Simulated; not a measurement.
FeB2: the effect of functional

Crystal: FeB2.

```xyz
3
Lattice="3.0851 0.0000 0.0000 -1.5425 2.6717 0.0000 0.0000 0.0000 3.0749" Properties=species:S:1:pos:R:3 pbc="T T T"
Fe    0.0000    0.0000    0.0000
B     1.5425    0.8906    1.5375
B     0.0000    1.7812    1.5375
```

The cell isn't the ideal one: volume scaled by 1.04.

Alike in all runs:

- Program: an electronic-structure code
- Task: single point
- Potentials or basis: built-in PAW
- k mesh: 10 × 10 × 9
- Occupations: fermi-dirac, width 0.05 eV
- Spin: collinear spin, ferromagnetic start
- Starting moments: [3.0, 0.0, 0.0] μB

| functional | cutoff | pressure (GPa) | moment (μB) |
| --- | --- | --- | --- |
| r2SCAN | 500 eV (not typed: the program's choice for these potentials) | -11.6 | 3.26 |
| LDA | 420 eV (not typed: the program's choice for these potentials) | -32.4 | 2.12 |
| PBE | 420 eV (not typed: the program's choice for these potentials) | ? | ? |
| PBEsol | 420 eV (not typed: the program's choice for these potentials) | -23.4 | 2.47 |

**Question.** What does the run with functional PBE give?

**Answer.** Pressure -17.2 GPa; moment 2.54 μB.

Caveats: a cell with one magnetic atom can't hold antiferromagnetic order, which such compounds often take; the PAW data sets come from PBE, with cores solved anew for the run's functional, which leaves a small shift of forces and pressure (some runs); the magnetic or orbital state may not be the lowest (some runs).

Wall-clock times with 3 atoms in the input: PBE single point, 5.5 s; LDA single point, 5.6 s; PBEsol single point, 6.5 s; r2SCAN single point, 11 s. They ran on one thread of Intel Xeon at 2.3 GHz. Launch command: `dft run input.yaml --threads 1 --pin off --max-ram 3584MiB --backend cpu --events-out ev --progress --plain --runs-dir out`. This isn't a like-for-like benchmark. The hosts were shared, and the program was a development build.
